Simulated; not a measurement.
**Ga2Cu: stress in a strained cell**

Aim: deform Ga2Cu (zz strain of -1 %) and compute stress, forces and field gradients with LAPW, PAW and all-electron datasets made for the crystal.

Method: DFT PBEsol, scalar-relativistic.

## 1. The structure to begin with

Symmetry: P4/mmm, No. 123, tetragonal system. Conventional cell: a = 2.830 Å, b = 2.830 Å, c = 5.839 Å, α = 90.00°, β = 90.00°, γ = 90.00°. Ga (site symmetry 4mm) is surrounded by 1 Ga at 2.39 Å and 4 Cu at 2.64 Å. Cu (site symmetry 4/mmm) has 8 Ga at 2.64 Å and 4 Cu at 2.83 Å in its first shell of neighbours.

Structure file:

```
CELL_PARAMETERS angstrom
2.83000 0.00000 0.00000
0.00000 2.83000 0.00000
0.00000 0.00000 5.83900
ATOMIC_POSITIONS crystal
Ga 0.50000 0.50000 0.29500
Ga 0.50000 0.50000 0.70500
Cu 0.00000 0.00000 0.00000
```

Atoms are numbered in the order of the input: Ga1, Ga2, Cu3.

## 2. After the deformation

Space group P4/mmm before, P4/mmm after.

## 3. All-electron LAPW

input.yaml reads:

```yaml
crystal:
  lattice:
    - [2.83, 0.0, 0.0]
    - [0.0, 2.83, 0.0]
    - [0.0, 0.0, 5.78061]
  atoms:
    - { symbol: Ga, position: [0.5, 0.5, 0.295] }
    - { symbol: Ga, position: [0.5, 0.5, 0.705] }
    - { symbol: Cu, position: [0.0, 0.0, 0.0] }
kpoints:
  mp_grid: { grid: [14, 14, 7] }
  band_path:
    path:
      - [0.0, 0.0, 0.0]
      - [0.0, 0.5, 0.0]
      - [0.5, 0.5, 0.0]
      - [0.0, 0.0, 0.0]
      - [0.0, 0.0, 0.5]
      - [0.0, 0.5, 0.5]
      - [0.5, 0.5, 0.5]
      - [0.0, 0.0, 0.5]
      - [0.0, 0.5, 0.0]
    npoints: 5
scf:
  occupations: { method: fermi_dirac, width: 0.08 }
hamiltonian:
  xc: pbesol
  pseudopotentials: { kind: all_electron, lapw: { basis_error: 0.001 } }
output:
  forces: true
  stress: true
  eigenvalues: true
```

Started as:

```console
> dft run input.yaml --threads 1 --pin off --max-ram 4096MiB --backend cpu --events-out ev --progress --plain --runs-dir out
```

Standard output:

```text
LAPW: plane waves up to 9.566 Å⁻¹, error target 1.0e-3 eV per atom; small_component_spin mean_spin; Cu in spheres of 1.189 Å, 19 of its electrons in bands, Dirac shells []; Ga in spheres of 1.185 Å, 21 of its electrons in bands, Dirac shells []
Engine: dft
Pseudopotentials: kind: all_electron
Pseudopotential: Ga, LAPW, valence charge 21, Koelling and Harmon's equation, gaussian nucleus
Pseudopotential: Cu, LAPW, valence charge 19, Koelling and Harmon's equation, gaussian nucleus
Functional definition: PBEsol
  exchange = pbesol_x
  correlation = pbesol_c
Crystal: 3 atoms, lattice volume = 46.296 Å³
Basis set: ecut = 348.65249408914343 eV, 677 PW (Γ), exchange–correlation at level 2
Bands: 37, of which v1, the nominal top of the filled ones, is band 31 counted from 1 (30 counted from 0)
Symmetry: 16 space group operations
Space group: P4/mmm (ITA 123), of the structure as read, at distance tolerance 3.6e-5 Å
k-points: 144 of 1372
Non-local potential: Ga, projectors of the file, none
Non-local potential: Cu, projectors of the file, none
Initial density: superposition of atomic densities (chi_scale 0.1, normalization cell, long waves kept (reshape's long-wave potential 0.03 eV rms))
Initial wavefunctions: plane waves of lowest kinetic energy (no species holds an atomic orbital)
Functional: x = pbesol(κ = 0.804, μ = 0.12345679012345678), c = pbesol(β = 0.046)
iter 1 solved again at ethr=6.10e-3 eV; its pass at ethr=1.00e-1 eV (dr2=3.72e0 eV) is discarded
SCF iter   1: F=—  HF=-150720.078652 eV  |F-HF|=—  |Δ(HF+E_count)|=         —  Δρ=6.76e-2  dr2=3.72e0  ethr=6.10e-3  ⟨swp⟩=2.0  Hψ=33205  notcnv=0
preconditioner: auto → Kerker (q_TF=auto, 2.857 Å⁻¹)  [metal: Δε(μ)=0.014 eV  Ē_g=15.211 eV  σ=0.080 eV  W_gap=0.04  n_scr=16 (ndim 8)  ℏωp=33.2 eV  f_vac=0.007  D(μ)=1.14/eV (n_scr^D=2)]
SCF iter   2: F=—  HF=-150725.344678 eV  |F-HF|=—  |Δ(HF+E_count)|=    5.27e0  Δρ=4.74e-2  dr2=2.42e0  ethr=6.10e-3  ⟨swp⟩=3.0  Hψ=16832  notcnv=0
SCF iter   3: F=—  HF=-150719.432158 eV  |F-HF|=—  |Δ(HF+E_count)|=    5.91e0  Δρ=2.54e-2  dr2=7.22e-1  ethr=3.97e-3  ⟨swp⟩=2.1  Hψ=14721  notcnv=0
SCF iter   4: F=—  HF=-150718.287846 eV  |F-HF|=—  |Δ(HF+E_count)|=    1.14e0  Δρ=1.43e-2  dr2=1.18e-1  ethr=1.18e-3  ⟨swp⟩=3.0  Hψ=16471  notcnv=0
SCF iter   5: F=—  HF=-150718.234544 eV  |F-HF|=—  |Δ(HF+E_count)|=         —  Δρ=6.01e-3  dr2=1.63e-2  ethr=1.94e-4  ⟨swp⟩=2.0  Hψ=14958  notcnv=0
the basis was enlarged: its passes take 134.0 KiB over the memory plan, 1 of 1 planned eigensolver slots
SCF iter   6: F=—  HF=-150718.220524 eV  |F-HF|=—  |Δ(HF+E_count)|=   1.40e-2  Δρ=2.85e-3  dr2=4.25e-3  ethr=2.66e-5  ⟨swp⟩=2.0  Hψ=14954  notcnv=0
iter 7 solved again at ethr=5.65e-7 eV; its pass at ethr=6.97e-6 eV (dr2=3.45e-4 eV) is discarded
SCF iter   7: F=—  HF=-150718.219412 eV  |F-HF|=—  |Δ(HF+E_count)|=   1.11e-3  Δρ=7.57e-4  dr2=3.44e-4  ethr=5.65e-7  ⟨swp⟩=2.0  Hψ=25868  notcnv=0
SCF iter   8: F=—  HF=-150718.219296 eV  |F-HF|=—  |Δ(HF+E_count)|=   1.16e-4  Δρ=2.40e-4  dr2=5.67e-5  ethr=5.65e-7  ⟨swp⟩=2.1  Hψ=14975  notcnv=0
SCF iter   9: F=—  HF=-150718.219258 eV  |F-HF|=—  |Δ(HF+E_count)|=   3.89e-5  Δρ=6.36e-5  dr2=2.90e-6  ethr=9.29e-8  ⟨swp⟩=2.0  Hψ=14950  notcnv=0
SCF iter  10: F=—  HF=-150718.219258 eV  |F-HF|=—  |Δ(HF+E_count)|=   7.53e-7  Δρ=5.54e-5  dr2=2.50e-6  ethr=4.75e-9  ⟨swp⟩=2.0  Hψ=14957  notcnv=0
SCF iter  11: F=-150718.219257 eV  HF=-150718.219257 eV  |F-HF|=4.82e-8  |Δ(HF+E_count)|=   1.41e-6  Δρ=6.42e-6  dr2=3.03e-8  ethr=4.09e-9  ⟨swp⟩=2.0  Hψ=14950  notcnv=0
SCF 1 converged in 11 iterations: F = -150718.219257 eV  dr2 = 3.03e-8
NSCF: frozen V_eff on 41 k-points
SCF converged after 11 iterations
Free energy (F): -150718.219257 eV
Harris-Foulkes:  -150718.219257 eV  (|F-HF|=4.82e-8)
Internal energy: -150718.201556 eV  (E = F + TS)
E sigma→0 (E₀):  -150718.210407 eV
Entropy (-TS):   -0.017700 eV (-5.900 meV/atom)
Fermi energy:    13.953643 eV
--- Per-component energies (eV) ---
  E_band       = -1871.345312
  E_kinetic    = 153552.066688
  E_xc         = -5841.984136
  E_electrostatic = -298428.284109  (all electrons and nuclei)
  E_smearing   = -0.017700  (= −TS)
  E_closure    = 0.000000  (closes the sum)
  E_atoms      = -150706.972105  (free atoms, spherical and without spin; not in F)
  Σ components = -150718.219257   (vs F -150718.219257, Δ=0.00e0)
  Basis errors (estimates in eV, not in F): energy 3.8e-4 per atom: plane waves 3.5e-4 (1.9e-4 summed), levels above the bands 3.9e-30, relativity 4.8e-9, radial functions 3.3e-5, core shells 5.2e-10; eigenvalues (radial functions only) 7.7e-6; not estimated: angular momenta, meshes, grids; target (lapw.basis_error) 1.0e-3; muffin-tin radii Cu 1.189 Å, Ga 1.185 Å
--- Forces (eV/Å), atoms counted from 1 ---
  atom   1  Ga    -0.00000000     0.00000000    -1.14900619
  atom   2  Ga     0.00000000     0.00000000     1.14900619
  atom   3  Cu    -0.00000000     0.00000000     0.00000000
  max |Σ_I F_I| component: 7.49e-30 eV/Å
--- Stress (GPa, compression-positive) ---
       -4.376929      -0.000000       0.000000
       -0.000000      -4.376929      -0.000000
        0.000000      -0.000000       0.800572
  P = ⅓ Tr σ = -2.6511 GPa (-26.511 kbar)
--- Band table (eV; the first three rows and the last of 144) ---
  k-point 0: bands = ["-129.4853", "-129.4832", "-99.0134", "-80.3938", "-80.3938", "-80.3920", "-80.3920", "-80.3752", "-80.3520", "-56.5751", "-56.5117", "-56.5117", "-1.3346", "-1.2269", "-1.1648", "-0.9856", "-0.9856", "-0.8504", "-0.8307", "-0.8041", "-0.7620", "-0.7620", "2.5495", "6.5717", "7.7206", "9.8818", "10.6826", "10.6945", "10.6945", "11.0390", "20.4428", "20.4428", "20.5201", "23.0645", "24.3314", "24.5815", "24.5815"]
  k-point 1: bands = ["-129.4853", "-129.4832", "-99.0134", "-80.3938", "-80.3938", "-80.3920", "-80.3920", "-80.3752", "-80.3520", "-56.5751", "-56.5117", "-56.5117", "-1.3264", "-1.2256", "-1.1661", "-0.9841", "-0.9841", "-0.8566", "-0.8303", "-0.8045", "-0.7636", "-0.7636", "2.6416", "5.8403", "8.5205", "9.8818", "10.6929", "10.6929", "10.7750", "11.0390", "19.0906", "20.5602", "20.5602", "24.0615", "24.0615", "24.3732", "24.5249"]
  k-point 2: bands = ["-129.4853", "-129.4832", "-99.0134", "-80.3938", "-80.3938", "-80.3920", "-80.3920", "-80.3752", "-80.3521", "-56.5751", "-56.5117", "-56.5117", "-1.3073", "-1.2227", "-1.1690", "-0.9806", "-0.9806", "-0.8713", "-0.8294", "-0.8053", "-0.7673", "-0.7673", "2.9186", "4.8737", "9.4796", "9.8819", "10.6894", "10.6894", "11.0390", "11.2329", "17.0553", "20.9070", "20.9070", "23.1268", "23.1268", "24.4867", "25.4887"]
  k-point 143: bands = ["-129.4849", "-129.4828", "-99.0114", "-80.3977", "-80.3977", "-80.3958", "-80.3958", "-80.3745", "-80.3516", "-56.5724", "-56.5268", "-56.5268", "-1.1550", "-1.1412", "-1.1369", "-1.1369", "-1.0942", "-0.8860", "-0.8860", "-0.7104", "-0.6915", "-0.6393", "8.8001", "9.6516", "9.6516", "10.6732", "11.3846", "11.3848", "12.8998", "12.8998", "14.1723", "14.1723", "14.9775", "16.7785", "17.3256", "19.1065", "21.8143"]
```

It took 92 s on 1 thread of Arm Neoverse V2, shared host; peak memory 0.85 GiB.

In short: pressure -2.65 GPa; no gap; largest force 1.149 eV/Å.

## 4. Frozen-core PAW

input.yaml reads:

```yaml
crystal:
  lattice:
    - [2.83, 0.0, 0.0]
    - [0.0, 2.83, 0.0]
    - [0.0, 0.0, 5.78061]
  atoms:
    - { symbol: Ga, position: [0.5, 0.5, 0.295] }
    - { symbol: Ga, position: [0.5, 0.5, 0.705] }
    - { symbol: Cu, position: [0.0, 0.0, 0.0] }
kpoints:
  mp_grid: { grid: [14, 14, 7] }
scf:
  occupations: { method: fermi_dirac, width: 0.08 }
hamiltonian:
  xc: pbesol
  pseudopotentials: { kind: paw }
output:
  forces: true
  stress: true
  eigenvalues: true
  efg: { contact_densities: true }
  write_density: true
  write_potential: true
  elf: true
  volumetric_format: npy
```

Started as:

```console
> dft run input.yaml --threads 1 --pin off --max-ram 4096MiB --backend cpu --events-out ev --progress --plain --runs-dir out
```

Standard output:

```text
[... 1 set-up line as earlier in the session ...]
Pseudopotentials: kind: paw
Pseudopotential: Ga, paw, valence charge 13, recommended cutoff 420 eV (normal)
Pseudopotential: Cu, paw, valence charge 19, recommended cutoff 420 eV (normal)
[... 3 set-up lines as earlier in the session ...]
Crystal: 3 atoms, lattice volume = 46.296 Å³
Basis set: ecut = 420 eV, 927 PW (Γ), exchange–correlation on 40×40×80 points (8 copies of the dense FFT grid, shifted against one another)
Bands: 27, of which v1, the nominal top of the filled ones, is band 23 counted from 1 (22 counted from 0)
[... 2 set-up lines as earlier in the session ...]
k-points: 144 of 1372
Non-local potential: Ga, projectors of the file, l = 0: 2, l = 1: 2, l = 2: 3, l = 3: 1
Non-local potential: Cu, projectors of the file, l = 0: 3, l = 1: 2, l = 2: 3, l = 3: 1
PAW form: soft (Blöchl's): semilocal exchange-correlation on the pseudo side does not see the compensation charge
PAW frozen core: Ga, regenerated for the run's functional, and the local potential with it (the file was generated under x = pbe(κ = 0.804, μ = 0.2195149727645171), c = pbe(β = 0.06672455060314922))
PAW frozen core: Cu, regenerated for the run's functional, and the local potential with it (the file was generated under x = pbe(κ = 0.804, μ = 0.2195149727645171), c = pbe(β = 0.06672455060314922))
PAW one-centre angular grid: Ga, 590 points (default); XC on 64 Gauss nodes
PAW one-centre angular grid: Cu, 590 points (default); XC on 64 Gauss nodes
Initial density: superposition of atomic densities (neutral atoms: chi_scale 0, normalization atom), corrected by the library's trained network
Initial wavefunctions: pseudopotential atomic-orbital guess
[... 1 set-up line as earlier in the session ...]
SCF iter   1: F=—  HF=-14075.414575 eV  |F-HF|=—  |Δ(HF+E_count)|=         —  Δρ=1.23e-2  dr2=4.37e-2  ethr=1.77e-3  ⟨swp⟩=5.3  Hψ=14128  notcnv=0
preconditioner: auto → Kerker (q_TF=auto, 2.715 Å⁻¹)  [metal: Δε(μ)=0.014 eV  Ē_g=14.291 eV  σ=0.080 eV  W_gap=0.04  n_scr=16 (ndim 8)  ℏωp=33.2 eV  f_vac=0.005  D(μ)=0.83/eV (n_scr^D=2)]
SCF iter   2: F=—  HF=-14075.407111 eV  |F-HF|=—  |Δ(HF+E_count)|=   7.46e-3  Δρ=1.25e-3  dr2=1.04e-3  ethr=9.70e-5  ⟨swp⟩=2.0  Hψ=6602  notcnv=0  defer=20
SCF iter   3: F=—  HF=-14075.406660 eV  |F-HF|=—  |Δ(HF+E_count)|=   4.50e-4  Δρ=1.51e-3  dr2=1.25e-3  ethr=2.30e-6  ⟨swp⟩=2.3  Hψ=6911  notcnv=0  defer=20
SCF iter   4: F=—  HF=-14075.406393 eV  |F-HF|=—  |Δ(HF+E_count)|=   2.68e-4  Δρ=2.88e-4  dr2=1.18e-4  ethr=2.30e-6  ⟨swp⟩=2.0  Hψ=4533  notcnv=0  defer=20
SCF iter   5: F=—  HF=-14075.406413 eV  |F-HF|=—  |Δ(HF+E_count)|=   1.98e-5  Δρ=2.40e-4  dr2=2.88e-5  ethr=2.62e-7  ⟨swp⟩=2.0  Hψ=6511  notcnv=0  defer=20
SCF iter   6: F=—  HF=-14075.406388 eV  |F-HF|=—  |Δ(HF+E_count)|=   2.43e-5  Δρ=8.18e-5  dr2=5.77e-6  ethr=6.39e-8  ⟨swp⟩=2.0  Hψ=6504  notcnv=0  defer=20
SCF iter   7: F=—  HF=-14075.406390 eV  |F-HF|=—  |Δ(HF+E_count)|=   2.19e-6  Δρ=2.83e-5  dr2=7.89e-7  ethr=1.28e-8  ⟨swp⟩=2.0  Hψ=6531  notcnv=0  defer=20
SCF iter   8: F=-14075.406390 eV  HF=-14075.406390 eV  |F-HF|=2.20e-8  |Δ(HF+E_count)|=   1.16e-7  Δρ=6.77e-6  dr2=3.20e-8  ethr=2.22e-10  ⟨swp⟩=6.7  Hψ=27036  notcnv=0
SCF 1 converged in 8 iterations: F = -14075.406390 eV  dr2 = 3.20e-8
SCF converged after 8 iterations
Free energy (F): -14075.406390 eV
Harris-Foulkes:  -14075.406390 eV  (|F-HF|=2.20e-8)
Internal energy: -14075.388688 eV  (E = F + TS)
E sigma→0 (E₀):  -14075.397539 eV
Entropy (-TS):   -0.017703 eV (-5.901 meV/atom)
Fermi energy:    12.313847 eV
--- Per-component energies (eV) ---
  E_band       = -462.810213
  E_kinetic    = 531.686461
  E_local      = -8527.858372  (includes V_loc(G=0)·N_el)
  E_nonlocal   = 1240.602303
  E_hartree    = 3896.170361
  E_xc         = -227.118686
  E_vxc        = -232.846869  (∫ρ·V_xc dr)
  E_paw        = -5522.188021  (= ΣΔE_a)
  E_vpaw       = -1266.733752  (= ΣTr[D̂ρ^β])
  E_aug_tail   = 0.000042  (compensation charges beyond the density's cutoff)
  E_ewald      = -5468.614933
  E_core_change = 1.932158  (= ΣΔE_core)
  E_smearing   = -0.017703  (= −TS)
  E_closure    = 0.000000  (closes the sum)
  Σ components = -14075.406390   (vs F -14075.406390, Δ=0.00e0)
--- Forces (eV/Å), atoms counted from 1 ---
  atom   1  Ga    -0.00000000     0.00000000    -1.15116804
  atom   2  Ga     0.00000000     0.00000000     1.15116804
  atom   3  Cu    -0.00000000     0.00000000     0.00000000
  max |Σ_I F_I| component: 1.88e-29 eV/Å
--- Stress (GPa, compression-positive) ---
       -4.423196      -0.000000       0.000000
       -0.000000      -4.423196      -0.000000
        0.000000      -0.000000       0.769050
  P = ⅓ Tr σ = -2.6924 GPa (-26.924 kbar)
--- PAW observables at the nuclei: V_zz in 10²¹ V/m², potentials from the cell's mean, atoms counted from 1 ---
  atom   1  Ga V_zz =    -6.163532   η = 0.0000   by run symmetry: allowed
            electrostatic potential = -4135.156295 V   contact ρ = 187057.235565 e/Å³
  atom   2  Ga V_zz =    -6.163532   η = 0.0000   by run symmetry: allowed
            electrostatic potential = -4135.156295 V   contact ρ = 187057.235565 e/Å³
  atom   3  Cu V_zz =    +0.332520   η = 0.0000   by run symmetry: allowed
            electrostatic potential = -3758.179861 V   contact ρ = 147253.746653 e/Å³
--- Band table (eV; the first three rows and the last of 144) ---
  k-point 0: bands = ["-100.6572", "-58.2179", "-58.1507", "-58.1507", "-2.9831", "-2.8773", "-2.8153", "-2.6349", "-2.6349", "-2.4995", "-2.4816", "-2.4550", "-2.4117", "-2.4117", "0.9093", "4.9305", "6.0805", "8.2427", "9.0409", "9.0528", "9.0528", "9.3997", "18.7992", "18.7992", "18.8769", "21.4233", "22.6921"]
  k-point 1: bands = ["-100.6572", "-58.2179", "-58.1507", "-58.1507", "-2.9750", "-2.8760", "-2.8166", "-2.6334", "-2.6334", "-2.5057", "-2.4812", "-2.4554", "-2.4133", "-2.4133", "1.0014", "4.1993", "6.8801", "8.2427", "9.0512", "9.0512", "9.1335", "9.3997", "17.4491", "18.9164", "18.9164", "22.4130", "22.4130"]
  k-point 2: bands = ["-100.6571", "-58.2179", "-58.1507", "-58.1507", "-2.9559", "-2.8731", "-2.8195", "-2.6299", "-2.6299", "-2.5204", "-2.4803", "-2.4562", "-2.4169", "-2.4169", "1.2783", "3.2327", "7.8388", "8.2427", "9.0477", "9.0477", "9.3997", "9.5921", "15.4147", "19.2630", "19.2630", "21.4799", "21.4799"]
  k-point 143: bands = ["-100.6551", "-58.2152", "-58.1658", "-58.1658", "-2.8038", "-2.7916", "-2.7859", "-2.7859", "-2.7447", "-2.5356", "-2.5356", "-2.3615", "-2.3426", "-2.2887", "7.1612", "8.0107", "8.0107", "9.0311", "9.7455", "9.7462", "11.2597", "11.2597", "12.5327", "12.5327", "13.3375", "15.1370", "15.6852"]
```

Run time: 13 s. Hardware: 1 thread of Arm Neoverse V2, shared host; peak memory 0.47 GiB.

In short: pressure -2.69 GPa; no gap; largest force 1.151 eV/Å; Vzz Ga1 -6.16 (η = 0.00), Cu3 0.33 (η = 0.00) (10²¹ V/m²).

Density in a lattice plane of the grid's cell (edges 2.83 and 5.78 Å, at 0.500 of the third edge), which holds Ga.

Values in e/Å³, 12 rows by 6 columns:
```
 0.20  0.19  0.20  0.21  0.20  0.19
 0.20  0.26  0.50  0.81  0.50  0.26
 0.21  0.39  2.96 20.71  2.96  0.39
 0.18  0.38  3.36 24.65  3.36  0.38
 0.13  0.23  0.61  1.08  0.61  0.23
 0.11  0.17  0.35  0.47  0.35  0.17
 0.13  0.23  0.61  1.08  0.61  0.23
 0.18  0.38  3.36 24.65  3.36  0.38
 0.21  0.39  2.96 20.71  2.96  0.39
 0.20  0.26  0.50  0.81  0.50  0.26
 0.20  0.19  0.20  0.21  0.20  0.19
 0.20  0.18  0.15  0.18  0.15  0.18
```
Columns run along the first of these edges and rows up along the second, over one cell in 6 and 12 even steps from the bottom left corner. Atoms in the plane (fractional): Ga at (0.50, 0.29), Ga at (0.50, 0.70).

ELF in the same plane.

Values, 12 rows by 6 columns:
```
0.29 0.31 0.29 0.26 0.29 0.31
0.42 0.36 0.26 0.21 0.26 0.36
0.43 0.28 0.12 0.04 0.12 0.28
0.35 0.28 0.12 0.07 0.12 0.28
0.25 0.33 0.33 0.27 0.33 0.33
0.20 0.42 0.56 0.55 0.56 0.42
0.25 0.33 0.33 0.27 0.33 0.33
0.35 0.28 0.12 0.07 0.12 0.28
0.43 0.28 0.12 0.04 0.12 0.28
0.42 0.36 0.26 0.21 0.26 0.36
0.29 0.31 0.29 0.26 0.29 0.31
0.22 0.24 0.23 0.22 0.23 0.24
```
Columns run along the first of these edges and rows up along the second, over one cell in 6 and 12 even steps from the bottom left corner. Atoms in the plane (fractional): Ga at (0.50, 0.29), Ga at (0.50, 0.70).

Both are smooth fields of the valence electrons: close to the nuclei they are not physical.


(Continued in part 2 of 2.)
